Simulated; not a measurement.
**Ionisation energy and size from C⁴⁺ to Ne⁴⁺**

How do ionisation energy and radius run along this set of elements? Each needs two runs, the species and its ion; the difference of their energies is the Δ-SCF value.

Program: a radial shooting solver on a logarithmic mesh, Libxc functionals. Level of theory: Dirac Kohn-Sham, PBE, spin-unpolarised, spherical densities, finite nucleus; open shells fill j = l - 1/2 first. These are calculated values, not measurements, unless marked.

### 1 What is computed

- species: C⁴⁺, N⁴⁺, O⁴⁺, F⁴⁺, Ne⁴⁺
- runs: 10, each species and its next ion

### 2 C⁴⁺, [He]

Settings of this run:

```text
Z 6
configuration [He]
relativity Dirac
functional pbe,pbe
spin unpolarised
j_filling energy
nucleus finite rms 2.4702 fm
c 137.035999084
```

### 3 C⁵⁺, 1s1

Settings, as their differences from step 2:

```diff
@@ -1,3 +1,3 @@
 Z 6
-configuration [He]
+configuration 1s1
 relativity Dirac
```

### 4 N⁴⁺, [He] 2s1

Settings of this run:

```text
Z 7
configuration [He] 2s1
relativity Dirac
functional pbe,pbe
spin unpolarised
j_filling energy
nucleus finite rms 2.5582 fm
c 137.035999084
```

### 5 N⁵⁺, [He]

Settings, as their differences from step 4:

```diff
@@ -1,3 +1,3 @@
 Z 7
-configuration [He] 2s1
+configuration [He]
 relativity Dirac
```

### 6 O⁴⁺, [He] 2s2

Settings of this run:

```text
Z 8
configuration [He] 2s2
relativity Dirac
functional pbe,pbe
spin unpolarised
j_filling energy
nucleus finite rms 2.6991 fm
c 137.035999084
```

### 7 O⁵⁺, [He] 2s1

Settings, as their differences from step 6:

```diff
@@ -1,3 +1,3 @@
 Z 8
-configuration [He] 2s2
+configuration [He] 2s1
 relativity Dirac
```

### 8 F⁴⁺, [He] 2s2 2p1

Settings of this run:

```text
Z 9
configuration [He] 2s2 2p1
relativity Dirac
functional pbe,pbe
spin unpolarised
j_filling energy
nucleus finite rms 2.8976 fm
c 137.035999084
```

### 9 F⁵⁺, [He] 2s2

Settings, as their differences from step 8:

```diff
@@ -1,3 +1,3 @@
 Z 9
-configuration [He] 2s2 2p1
+configuration [He] 2s2
 relativity Dirac
```

### 10 Ne⁴⁺, [He] 2s2 2p2

Settings of this run:

```text
Z 10
configuration [He] 2s2 2p2
relativity Dirac
functional pbe,pbe
spin unpolarised
j_filling energy
nucleus finite rms 3.0055 fm
c 137.035999084
```

### 11 Ne⁵⁺, [He] 2s2 2p1

Settings, as their differences from step 10:

```diff
@@ -1,3 +1,3 @@
 Z 10
-configuration [He] 2s2 2p2
+configuration [He] 2s2 2p1
 relativity Dirac
```

What does the calculation give? Wanted: for each run, species; configuration; Δ-SCF; NIST; −ε(HOMO); its level; widest level; its <r>.

As calculated:

```
species  configuration  Δ-SCF (eV)           NIST (eV)  −ε(HOMO) (eV)  its level  widest level  its <r> (bohr)
    C⁴⁺           [He]      399.51     392.09 (theory)         357.73      1s1/2         1s1/2           0.268
    N⁴⁺       [He] 2s1      97.107       97.890 (exp.)         87.572      2s1/2         2s1/2            1.05
    O⁴⁺       [He] 2s2      114.28       113.90 (exp.)         102.72      2s1/2         2s1/2           0.931
    F⁴⁺   [He] 2s2 2p1      113.67  114.25 (semi-emp.)         99.350      2p1/2         2s1/2           0.839
   Ne⁴⁺   [He] 2s2 2p2      124.71       126.25 (exp.)         109.26      2p1/2         2s1/2           0.764
```

**Reading.** Reference values: NIST Atomic Spectra Database (exp. measured, semi-emp. semi-empirical, theory a theoretical value adopted there). By these runs, which need not match the measured order, C⁴⁺ holds its electron most tightly (399.51 eV) and N⁴⁺ least (97.107 eV); the widest outer orbital is the 2s1/2 of N⁴⁺. The Δ-SCF values miss the measured or semi-empirical entries by -0.5 % in the signed mean; the largest miss is -1.2 % (Ne⁴⁺). For F⁴⁺, Ne⁴⁺ the highest level isn't the widest one, so −ε(HOMO) and <r> belong to different orbitals, and Δ-SCF follows the ion's typed configuration. Spin polarisation and multiplet splitting are left out, so open shells lie too high by an amount that depends on their filling.

**Sources of the measured values.**

From NIST Atomic Spectra Database: ionisation energy of N⁴⁺ 97.8901 eV; ionisation energy of O⁴⁺ 113.899 eV; ionisation energy of Ne⁴⁺ 126.247 eV.

Time and hardware: 10 timed runs behind this needed 0.03 to 0.05 s of wall time each (median 0.04 s), on one thread (processor not recorded).
